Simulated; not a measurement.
# Be4Si2H2O9 (Bertrandite): field gradients as cell or settings change, part 3 of 3

More tests of how the quadrupolar parameters of Be4Si2H2O9 (Bertrandite) respond to changes of cell, atoms or settings. The cell is a COD entry. Its positions were relaxed in an earlier run. Planned: x and y stretched by -2 %, ions relaxed; atom 1 (Be) moved by 0.15 Å; atom 25 (O) moved by 0.10 Å.

DFT, PBE, plane-wave PAW, default files, scalar-relativistic. Earlier steps stand in the parts before.

### 4 Atom 25 (O) moved by 0.10 Å

Contents of input.yaml:

```yaml
crystal:
  lattice:
    - [4.35675, -7.634, 0.0]
    - [4.35675, 7.634, 0.0]
    - [0.0, 0.0, 4.5683]
  atoms:
    - { symbol: Be, position: [0.1180709227, 0.2250017034, 0.155703309] }
    - { symbol: Be, position: [0.8819290773, 0.7749982966, 0.655703309] }
    - { symbol: Be, position: [0.7749982966, 0.8819290773, 0.155703309] }
    - { symbol: Be, position: [0.2250017034, 0.1180709227, 0.655703309] }
    - { symbol: Be, position: [0.1061210832, 0.5478969225, 0.1504641164] }
    - { symbol: Be, position: [0.8938789168, 0.4521030775, 0.6504641164] }
    - { symbol: Be, position: [0.4521030775, 0.8938789168, 0.1504641164] }
    - { symbol: Be, position: [0.5478969225, 0.1061210832, 0.6504641164] }
    - { symbol: Si, position: [0.2116715455, 0.4389681471, 0.6519475161] }
    - { symbol: Si, position: [0.7883284545, 0.5610318529, 0.1519475161] }
    - { symbol: Si, position: [0.5610318529, 0.7883284545, 0.6519475161] }
    - { symbol: Si, position: [0.4389681471, 0.2116715455, 0.1519475161] }
    - { symbol: H, position: [0.8016417334, 0.1983582666, 0.4317588244] }
    - { symbol: H, position: [0.1983582666, 0.8016417334, 0.9317588244] }
    - { symbol: H, position: [0.134939629, 0.865060371, 0.4439852765] }
    - { symbol: H, position: [0.865060371, 0.134939629, 0.9439852765] }
    - { symbol: O, position: [0.1677596227, 0.4161136197, 0.0028472322] }
    - { symbol: O, position: [0.8322403773, 0.5838863803, 0.5028472322] }
    - { symbol: O, position: [0.5838863803, 0.8322403773, 0.0028472322] }
    - { symbol: O, position: [0.4161136197, 0.1677596227, 0.5028472322] }
    - { symbol: O, position: [0.1633475846, 0.2489712552, 0.5063803367] }
    - { symbol: O, position: [0.8366524154, 0.7510287448, 0.0063803367] }
    - { symbol: O, position: [0.7510287448, 0.8366524154, 0.5063803367] }
    - { symbol: O, position: [0.2489712552, 0.1633475846, 0.0063803367] }
    - { symbol: O, position: [0.0786952346, 0.511440022, 0.5011559694] }
    - { symbol: O, position: [0.9147551191, 0.4951096243, 0.0011559694] }
    - { symbol: O, position: [0.4951096243, 0.9147551191, 0.5011559694] }
    - { symbol: O, position: [0.5048903757, 0.0852448809, 0.0011559694] }
    - { symbol: O, position: [0.4182211717, 0.5817788283, 0.5860786391] }
    - { symbol: O, position: [0.5817788283, 0.4182211717, 0.0860786391] }
    - { symbol: O, position: [0.2417382833, 0.7582617167, 0.0889898649] }
    - { symbol: O, position: [0.7582617167, 0.2417382833, 0.5889898649] }
    - { symbol: O, position: [0.908591037, 0.091408963, 0.1001904355] }
    - { symbol: O, position: [0.091408963, 0.908591037, 0.6001904355] }
kpoints:
  mp_grid: { grid: [3, 3, 5] }
scf:
  occupations: { method: fermi_dirac, width: 0.02 }
hamiltonian:
  xc: pbe
  pseudopotentials: { kind: paw }
output:
  forces: true
  stress: true
  populations: true
  efg:
    quadrupole_moments_barn: { Be: 0.05288, H: 0.00285783, O: -0.02558 }
    contact_densities: true
```

Run with:

```sh
> dft run input.yaml --threads 1 --pin off --max-ram 3072MiB --backend cpu --events-out ev --progress --plain --runs-dir out
```

Standard output:

```text
Warning: RAYON_NUM_THREADS=1 ignored (pool sized by the plan → 1); use --threads N
Engine: dft, x86_64-unknown-linux-gnu
Pseudopotentials: kind: paw
Pseudopotential: Be, paw, valence charge 2, recommended cutoff 420 eV (normal), Be.paw
Pseudopotential: Si, paw, valence charge 4, recommended cutoff 420 eV (normal), Si.paw
Pseudopotential: H, paw, valence charge 1, recommended cutoff 420 eV (normal), H.paw
Pseudopotential: O, paw, valence charge 6, recommended cutoff 420 eV (normal), O.paw
Functional definition: PBE
  parameter kappa = 0.804
  parameter beta = 0.06672455060314922
  exchange = pbe_x(kappa = kappa, mu = beta*pi^2/3)
  correlation = pbe_c(beta = beta)
Crystal: 34 atoms, lattice volume = 303.878 Å³
Basis set: ecut = 420 eV, 5977 PW (Γ), exchange–correlation on 120×120×64 points (8 copies of the dense FFT grid, shifted against one another)
Bands: 106, of which v1, the nominal top of the filled ones, is band 72 counted from 1 (71 counted from 0)
Symmetry: 1 space group operations
Space group: P1 (ITA 1), of the structure as read, at distance tolerance 6.7e-5 Å
k-points: 23 of 45 (time reversal used)
Non-local potential: Be, projectors of the file, l = 0: 2, l = 1: 2, l = 2: 1
Non-local potential: Si, projectors of the file, l = 0: 2, l = 1: 2, l = 2: 2
Non-local potential: H, projectors of the file, l = 0: 2, l = 1: 1
Non-local potential: O, projectors of the file, l = 0: 2, l = 1: 2, l = 2: 1
PAW form: soft (Blöchl's): semilocal exchange-correlation on the pseudo side does not see the compensation charge
PAW one-centre angular grid: Be, 110 points (default); XC on 64 Gauss nodes
PAW one-centre angular grid: Si, 110 points (default); XC on 64 Gauss nodes
PAW one-centre angular grid: H, 110 points (default); XC on 64 Gauss nodes
PAW one-centre angular grid: O, 110 points (default); XC on 64 Gauss nodes
Initial density: superposition of atomic densities (neutral atoms: chi_scale 0, normalization atom), corrected by the library's trained network
Initial wavefunctions: pseudopotential atomic-orbital guess
Functional: x = pbe(κ = 0.804, μ = 0.2195149727645171), c = pbe(β = 0.06672455060314922)
SCF iter   1: F=—  HF=-13601.870730 eV  |F-HF|=—  |Δ(HF+E_count)|=         —  Δρ=2.30e-3  dr2=2.12e-2  ethr=1.77e-3  ⟨swp⟩=7.1  Hψ=11435  notcnv=0  defer=321
preconditioner: auto → Resta (q_TF=auto, 2.409 Å⁻¹)  ε∞=3.1  [insulator: Δε(μ)=5.915 eV  Ē_g=17.510 eV  σ=0.020 eV  W_gap=1.00  n_scr=68 (ndim 8)  ℏωp=25.6 eV  f_vac=0.043  D(μ)=0.00/eV (n_scr^D=0)  ε∞_Penn≈3.1]
SCF iter   2: F=—  HF=-13601.862538 eV  |F-HF|=—  |Δ(HF+E_count)|=   8.19e-3  Δρ=1.21e-3  dr2=5.67e-3  ethr=1.47e-5  ⟨swp⟩=2.9  Hψ=4427  notcnv=0  defer=655
SCF iter   3: F=—  HF=-13601.861325 eV  |F-HF|=—  |Δ(HF+E_count)|=   1.21e-3  Δρ=5.39e-4  dr2=1.19e-3  ethr=3.94e-6  ⟨swp⟩=2.0  Hψ=3152  notcnv=0  defer=655
SCF iter   4: F=—  HF=-13601.861110 eV  |F-HF|=—  |Δ(HF+E_count)|=   2.15e-4  Δρ=1.66e-4  dr2=9.48e-5  ethr=8.28e-7  ⟨swp⟩=2.0  Hψ=3025  notcnv=0  defer=655
SCF iter   5: F=—  HF=-13601.861839 eV  |F-HF|=—  |Δ(HF+E_count)|=   7.29e-4  Δρ=6.02e-5  dr2=1.10e-5  ethr=6.58e-8  ⟨swp⟩=2.4  Hψ=3711  notcnv=0  defer=655
SCF iter   6: F=—  HF=-13601.861842 eV  |F-HF|=—  |Δ(HF+E_count)|=   2.15e-6  Δρ=3.24e-5  dr2=2.39e-6  ethr=7.61e-9  ⟨swp⟩=2.0  Hψ=3452  notcnv=0  defer=655
SCF iter   7: F=—  HF=-13601.861841 eV  |F-HF|=—  |Δ(HF+E_count)|=   1.84e-7  Δρ=1.03e-5  dr2=2.65e-7  ethr=1.66e-9  ⟨swp⟩=2.1  Hψ=3377  notcnv=0  defer=655
SCF iter   8: F=-13601.861842 eV  HF=-13601.861842 eV  |F-HF|=1.32e-8  |Δ(HF+E_count)|=   1.49e-7  Δρ=2.32e-6  dr2=1.59e-8  ethr=6.94e-11  ⟨swp⟩=17.5  Hψ=15249  notcnv=0
SCF 1 converged in 8 iterations: F = -13601.861842 eV  dr2 = 1.59e-8
SCF converged after 8 iterations
Free energy (F): -13601.861842 eV
Harris-Foulkes:  -13601.861842 eV  (|F-HF|=1.32e-8)
Internal energy: -13601.861842 eV  (E = F + TS)
E sigma→0 (E₀):  -13601.861842 eV
Fermi energy:    6.362638 eV
--- Per-component energies (eV) ---
  E_band       = -460.497810
  E_kinetic    = 3607.284814
  E_local      = -7850.354010  (includes V_loc(G=0)·N_el)
  E_nonlocal   = 1006.234550
  E_hartree    = 2785.269713
  E_xc         = -1753.579732
  E_vxc        = -2108.796416  (∫ρ·V_xc dr)
  E_paw        = -5391.202238  (= ΣΔE_a)
  E_vpaw       = -685.444042  (= ΣTr[D̂ρ^β])
  E_aug_tail   = 0.041171  (compensation charges beyond the density's cutoff)
  E_ewald      = -6005.556110
  E_smearing   = -0.000000  (= −TS)
  E_closure    = -0.000000  (closes the sum)
  Σ components = -13601.861842   (vs F -13601.861842, Δ=0.00e0)
--- Forces (eV/Å), atoms counted from 1 ---
  atom   1  Be    -0.07116725    -0.03505876    -0.05853238
  atom   2  Be    -0.05617583    -0.08343157    -0.01605140
  atom   3  Be    -0.01858136    -0.03182339    -0.00792100
  atom   4  Be    -0.04130557    -0.12011618     0.03047580
  atom   5  Be    -0.04828247     0.33310730     0.00319353
  atom   6  Be    -0.21133397     0.38309404     0.13962922
  atom   7  Be    -0.02219439     0.03231104    -0.00909086
  atom   8  Be     0.03104745    -0.01736962     0.00658285
  atom   9  Si    -0.15068389     1.42469319    -0.46905142
  atom  10  Si     0.05911123    -0.14995256     0.08202477
  atom  11  Si     0.15363348     0.07445357     0.01607271
  atom  12  Si     0.07587484    -0.07477696    -0.00854016
  atom  13  H      0.00092379     0.02567506     0.00160487
  atom  14  H     -0.01153406    -0.01553612    -0.01094425
  atom  15  H     -0.02108975    -0.01732900     0.00738428
  atom  16  H     -0.00575110     0.01925751    -0.00095579
  atom  17  O      0.00439301     0.02563951     0.01998374
  atom  18  O     -0.08483310     0.31346863    -0.03512614
  atom  19  O     -0.01644291    -0.01748178    -0.00971968
  atom  20  O     -0.02352439     0.05272299     0.00488246
  atom  21  O      0.07989635     0.28843801    -0.03520547
  atom  22  O      0.02480393     0.06675235    -0.01199316
  atom  23  O     -0.01741589     0.03770187     0.00145064
  atom  24  O     -0.01211451     0.06617477    -0.00240348
  atom  25  O      0.69986694    -2.72295356     0.46268900
  atom  26  O     -0.06165954     0.05838455    -0.01552717
  atom  27  O     -0.01862701    -0.03314098    -0.00013004
  atom  28  O     -0.01153752     0.01333713     0.00176108
  atom  29  O     -0.23209485     0.09250395    -0.05517889
  atom  30  O     -0.07558864     0.03931329    -0.01177017
  atom  31  O      0.08138834    -0.03241181    -0.04796927
  atom  32  O     -0.10033284    -0.03609029     0.02420047
  atom  33  O      0.04179821    -0.01828932     0.00473621
  atom  34  O      0.05953225     0.05873740    -0.00046418
  max |Σ_I F_I| component: 9.67e-5 eV/Å
--- Stress (GPa, compression-positive) ---
        2.692381      -0.014865      -0.243776
       -0.014865       0.689770       0.471859
       -0.243776       0.471858       2.681795
  P = ⅓ Tr σ = 2.0213 GPa (20.213 kbar)
--- PAW observables at the nuclei: V_zz in 10²¹ V/m², potentials from the cell's mean, atoms counted from 1 ---
  atom   1  Be V_zz =    -0.214251   η = 0.4640   by run symmetry: allowed   C_q = -0.2739 MHz
            electrostatic potential = -241.061927 V   contact ρ = 238.530157 e/Å³
  atom   2  Be V_zz =    -0.197085   η = 0.5090   by run symmetry: allowed   C_q = -0.2520 MHz
            electrostatic potential = -241.196592 V   contact ρ = 238.529899 e/Å³
  atom   3  Be V_zz =    -0.200744   η = 0.5229   by run symmetry: allowed   C_q = -0.2567 MHz
            electrostatic potential = -241.148007 V   contact ρ = 238.530112 e/Å³
  atom   4  Be V_zz =    -0.210940   η = 0.5115   by run symmetry: allowed   C_q = -0.2697 MHz
            electrostatic potential = -241.093164 V   contact ρ = 238.528460 e/Å³
  atom   5  Be V_zz =    -0.135015   η = 0.9592   by run symmetry: allowed   C_q = -0.1726 MHz
            electrostatic potential = -241.229806 V   contact ρ = 238.543981 e/Å³
  atom   6  Be V_zz =    +0.150443   η = 0.4661   by run symmetry: allowed   C_q = +0.1924 MHz
            electrostatic potential = -241.499501 V   contact ρ = 238.606385 e/Å³
  atom   7  Be V_zz =    -0.158535   η = 0.5528   by run symmetry: allowed   C_q = -0.2027 MHz
            electrostatic potential = -241.159513 V   contact ρ = 238.531213 e/Å³
  atom   8  Be V_zz =    -0.160096   η = 0.5557   by run symmetry: allowed   C_q = -0.2047 MHz
            electrostatic potential = -241.159241 V   contact ρ = 238.530264 e/Å³
  atom   9  Si V_zz =    +1.893667   η = 0.0764   by run symmetry: allowed
            electrostatic potential = -1355.377323 V   contact ρ = 12802.721134 e/Å³
  atom  10  Si V_zz =    +0.401677   η = 0.5384   by run symmetry: allowed
            electrostatic potential = -1355.869842 V   contact ρ = 12802.602198 e/Å³
  atom  11  Si V_zz =    +0.424159   η = 0.7136   by run symmetry: allowed
            electrostatic potential = -1355.751962 V   contact ρ = 12802.610772 e/Å³
  atom  12  Si V_zz =    +0.446163   η = 0.3588   by run symmetry: allowed
            electrostatic potential = -1355.784922 V   contact ρ = 12802.604481 e/Å³
  atom  13  H  V_zz =    +3.877738   η = 0.0775   by run symmetry: allowed   C_q = +0.2680 MHz
            electrostatic potential = -37.860167 V   contact ρ = 2.977761 e/Å³
  atom  14  H  V_zz =    +3.874375   η = 0.0774   by run symmetry: allowed   C_q = +0.2677 MHz
            electrostatic potential = -37.865601 V   contact ρ = 2.973761 e/Å³
  atom  15  H  V_zz =    +3.956850   η = 0.0785   by run symmetry: allowed   C_q = +0.2734 MHz
            electrostatic potential = -37.837407 V   contact ρ = 2.990346 e/Å³
  atom  16  H  V_zz =    +3.954767   η = 0.0798   by run symmetry: allowed   C_q = +0.2733 MHz
            electrostatic potential = -37.785886 V   contact ρ = 2.991521 e/Å³
  atom  17  O  V_zz =    -6.556888   η = 0.7553   by run symmetry: allowed   C_q = +4.0556 MHz
            electrostatic potential = -619.880523 V   contact ρ = 2154.038536 e/Å³
  atom  18  O  V_zz =    -6.602523   η = 0.6996   by run symmetry: allowed   C_q = +4.0838 MHz
            electrostatic potential = -620.171317 V   contact ρ = 2154.013487 e/Å³
  atom  19  O  V_zz =    -6.442772   η = 0.7060   by run symmetry: allowed   C_q = +3.9850 MHz
            electrostatic potential = -620.008691 V   contact ρ = 2154.015093 e/Å³
  atom  20  O  V_zz =    -6.487259   η = 0.6842   by run symmetry: allowed   C_q = +4.0125 MHz
            electrostatic potential = -620.012321 V   contact ρ = 2154.006864 e/Å³
  atom  21  O  V_zz =    -6.457457   η = 0.8211   by run symmetry: allowed   C_q = +3.9941 MHz
            electrostatic potential = -619.814732 V   contact ρ = 2153.943354 e/Å³
  atom  22  O  V_zz =    -6.250094   η = 0.7976   by run symmetry: allowed   C_q = +3.8658 MHz
            electrostatic potential = -620.028818 V   contact ρ = 2153.855246 e/Å³
  atom  23  O  V_zz =    -6.269686   η = 0.8055   by run symmetry: allowed   C_q = +3.8779 MHz
            electrostatic potential = -619.985026 V   contact ρ = 2153.879251 e/Å³
  atom  24  O  V_zz =    -6.290916   η = 0.7856   by run symmetry: allowed   C_q = +3.8911 MHz
            electrostatic potential = -619.949464 V   contact ρ = 2153.855933 e/Å³
  atom  25  O  V_zz =    -6.522941   η = 0.9233   by run symmetry: allowed   C_q = +4.0346 MHz
            electrostatic potential = -620.041077 V   contact ρ = 2154.397528 e/Å³
  atom  26  O  V_zz =    -6.061743   η = 0.7961   by run symmetry: allowed   C_q = +3.7493 MHz
            electrostatic potential = -620.149059 V   contact ρ = 2153.912125 e/Å³
  atom  27  O  V_zz =    -6.162666   η = 0.7531   by run symmetry: allowed   C_q = +3.8117 MHz
            electrostatic potential = -620.015526 V   contact ρ = 2153.910599 e/Å³
  atom  28  O  V_zz =    -6.142376   η = 0.7508   by run symmetry: allowed   C_q = +3.7992 MHz
            electrostatic potential = -620.026466 V   contact ρ = 2153.907599 e/Å³
  atom  29  O  V_zz =    +8.868192   η = 0.2456   by run symmetry: allowed   C_q = -5.4852 MHz
            electrostatic potential = -619.677846 V   contact ρ = 2154.240196 e/Å³
  atom  30  O  V_zz =    +8.825322   η = 0.2513   by run symmetry: allowed   C_q = -5.4587 MHz
            electrostatic potential = -619.836272 V   contact ρ = 2154.164146 e/Å³
  atom  31  O  V_zz =   +11.374392   η = 0.5856   by run symmetry: allowed   C_q = -7.0353 MHz
            electrostatic potential = -619.886165 V   contact ρ = 2153.864066 e/Å³
  atom  32  O  V_zz =   +11.418610   η = 0.5709   by run symmetry: allowed   C_q = -7.0627 MHz
            electrostatic potential = -619.882979 V   contact ρ = 2153.879629 e/Å³
  atom  33  O  V_zz =   +11.639422   η = 0.5775   by run symmetry: allowed   C_q = -7.1992 MHz
            electrostatic potential = -619.833369 V   contact ρ = 2153.760786 e/Å³
  atom  34  O  V_zz =   +11.624510   η = 0.5722   by run symmetry: allowed   C_q = -7.1900 MHz
            electrostatic potential = -619.882014 V   contact ρ = 2153.756229 e/Å³
--- Band table (eV; the first three rows and the last of 23) ---
  k-point 0: bands = ["-15.6932", "-15.2086", "-14.9813", "-14.8863", "-14.4913", "-14.4214", "-14.4011", "-14.1833", "-13.9639", "-13.7626", "-13.7563", "-13.6618", "-13.5964", "-13.5157", "-13.4532", "-13.4191", "-13.3114", "-13.2838", "-3.9200", "-3.7919", "-3.0633", "-2.4658", "-2.1346", "-2.1250", "-2.0404", "-1.9928", "-1.9642", "-1.7142", "-1.6598", "-1.6424", "-1.6173", "-1.4635", "-1.2803", "-1.0076", "-0.8326", "-0.6498", "-0.5916", "-0.3341", "-0.1826", "-0.0839", "0.1707", "0.3186", "0.3479", "0.6553", "0.6888", "0.7531", "0.8830", "0.9703", "1.0634", "1.0921", "1.2359", "1.3415", "1.4612", "1.6879", "1.7329", "1.7679", "1.9866", "2.1658", "2.5317", "2.5476", "2.6009", "2.6493", "2.6894", "2.8245", "2.8525", "2.8681", "2.9805", "2.9987", "3.0446", "3.0707", "3.1189", "3.2461", "9.2935", "11.6152", "11.7983", "12.1011", "12.2211", "12.4237", "12.4624", "12.8162", "12.9558", "13.1199", "13.3635", "13.5696", "13.7740", "13.9392", "14.1828", "14.2631", "14.3805", "14.4768", "14.6903", "14.8818", "15.0760", "15.1896", "15.3979", "15.4935", "15.6399", "15.7995", "15.9152", "16.1479", "16.4067", "16.5575", "16.6597", "16.8442", "16.9876", "17.0807"]
[... 3 lines left out ...]
--- Löwdin populations: 34 sites ---
  site symbol       q [e]
     0     Be      0.4047
     1     Be      0.4048
     2     Be      0.4047
     3     Be      0.4045
     4     Be      0.4061
     5     Be      0.4041
     6     Be      0.4062
     7     Be      0.4059
     8     Si      2.3392
     9     Si      2.3230
    10     Si      2.3218
    11     Si      2.3230
    12      H      0.6179
    13      H      0.6166
    14      H      0.6143
    15      H      0.6151
    16      O      7.0516
    17      O      7.0553
    18      O      7.0563
    19      O      7.0567
    20      O      7.0549
    21      O      7.0628
    22      O      7.0609
    23      O      7.0626
    24      O      7.0787
    25      O      7.0699
    26      O      7.0701
    27      O      7.0706
    28      O      6.7802
    29      O      6.7854
    30      O      7.0198
    31      O      7.0176
    32      O      7.0244
    33      O      7.0243
  spilling = 0.017959 (of n_electrons = 144.000000)
```

Wall time 1.9 min (1 thread of Intel Xeon Platinum 8488C (Sapphire Rapids), shared host); peak memory 0.9 GiB.

State: gap on the mesh 5.91 eV, largest force 2.849 eV/Å, pressure 2.0 GPa.

Against step 1 (V_zz in 10²¹ V/m²; 12 of 32 rows, with the four largest changes of size):

```tsv
site	atoms	V_zz, PBE relaxed	V_zz, moved	η, PBE relaxed	η, moved
Be1	1	-0.20	-0.21	0.52	0.46
Be1	2	-0.20	-0.20	0.52	0.51
Be1	3	-0.20	-0.20	0.52	0.52
Be1	4	-0.20	-0.21	0.52	0.51
Be5	5	-0.15	-0.14	0.57	0.96
Be5	6	-0.15	0.15	0.57	0.47
Be5	7, 8	-0.15	-0.16	0.57	0.55
Si	9	0.45	1.89	0.45	0.08
Si	10	0.45	0.40	0.45	0.54
O17	18	-6.46	-6.60	0.69	0.70
O21	21	-6.27	-6.46	0.80	0.82
O25	25	-6.13	-6.52	0.75	0.92
```

The sizes of the gradients above 0.15 moved by 0.8 % in the median, over a factor of two at the site that moves most (small gradients counted from 0.15; Si, 0.45 to 1.89), with a change of sign at Be5.

### 5 From gradients to spectra (values of step 4)

These are for the changed cell of step 4 (atom 25 (O) moved by 0.10 Å, ions not relaxed; gap on the mesh 5.91 eV, largest force 2.849 eV/Å, pressure 2.0 GPa).

⁹Be (I = 3/2, Q = 52.88 mb) in zero field: pure quadrupole lines, for atoms at rest. Strengths are squared matrix elements for a powder, against the strongest line of the same site.

```tsv
site	count	line (MHz)	strength
Be1	1	0.142	1.00
Be2	1	0.131	1.00
Be3	1	0.134	1.00
Be4	1	0.141	1.00
Be5	1	0.099	1.00
Be6	1	0.100	1.00
Be7	2	0.106	1.00
```

### 6 Summary of results

What follows sums up all 3 parts.

| quantity | value |
| --- | --- |
| state (step 1) | gap on the mesh 5.96 eV, largest force 0.018 eV/Å, pressure 2.4 GPa |
| V_zz by site, step 1 (10²¹ V/m²) | O33 11.66, H15 3.96, Si 0.45, Be1 -0.20 (the largest of each element) |
| largest C_Q in size, step 1 | 7.21 MHz, ¹⁷O at O33 |
| step 2 (x and y stretched by -2 %, ions relaxed) against step 1 | 5 % in the median, 18 % at the site that moves most (small gradients counted from 0.15; Si, 0.45 to 0.53) |
| step 3 (atom 1 (Be) moved by 0.15 Å) against step 1 | 1.1 % in the median, over a factor of two at the site that moves most (small gradients counted from 0.15; Be1, -0.20 to 0.42), with a change of sign at Be1 |
| step 4 (atom 25 (O) moved by 0.10 Å) against step 1 | 0.8 % in the median, over a factor of two at the site that moves most (small gradients counted from 0.15; Si, 0.45 to 1.89), with a change of sign at Be5 |

The largest gradient sits at O33 (1 H at 0.98 Å, 2 Be at 1.62 Å). Against step 1, step 2 (x and y stretched by -2 %, ions relaxed) moves the gradients by up to 18 % at the worst site (5 % in the median). For step 4: the highest ⁹Be quadrupole line lies at 0.142 MHz, too low for direct NQR; such couplings are read from NMR line shapes.

These are semilocal Kohn-Sham gaps, which aren't the measured quantity. Such gaps usually fall short of the measured ones.
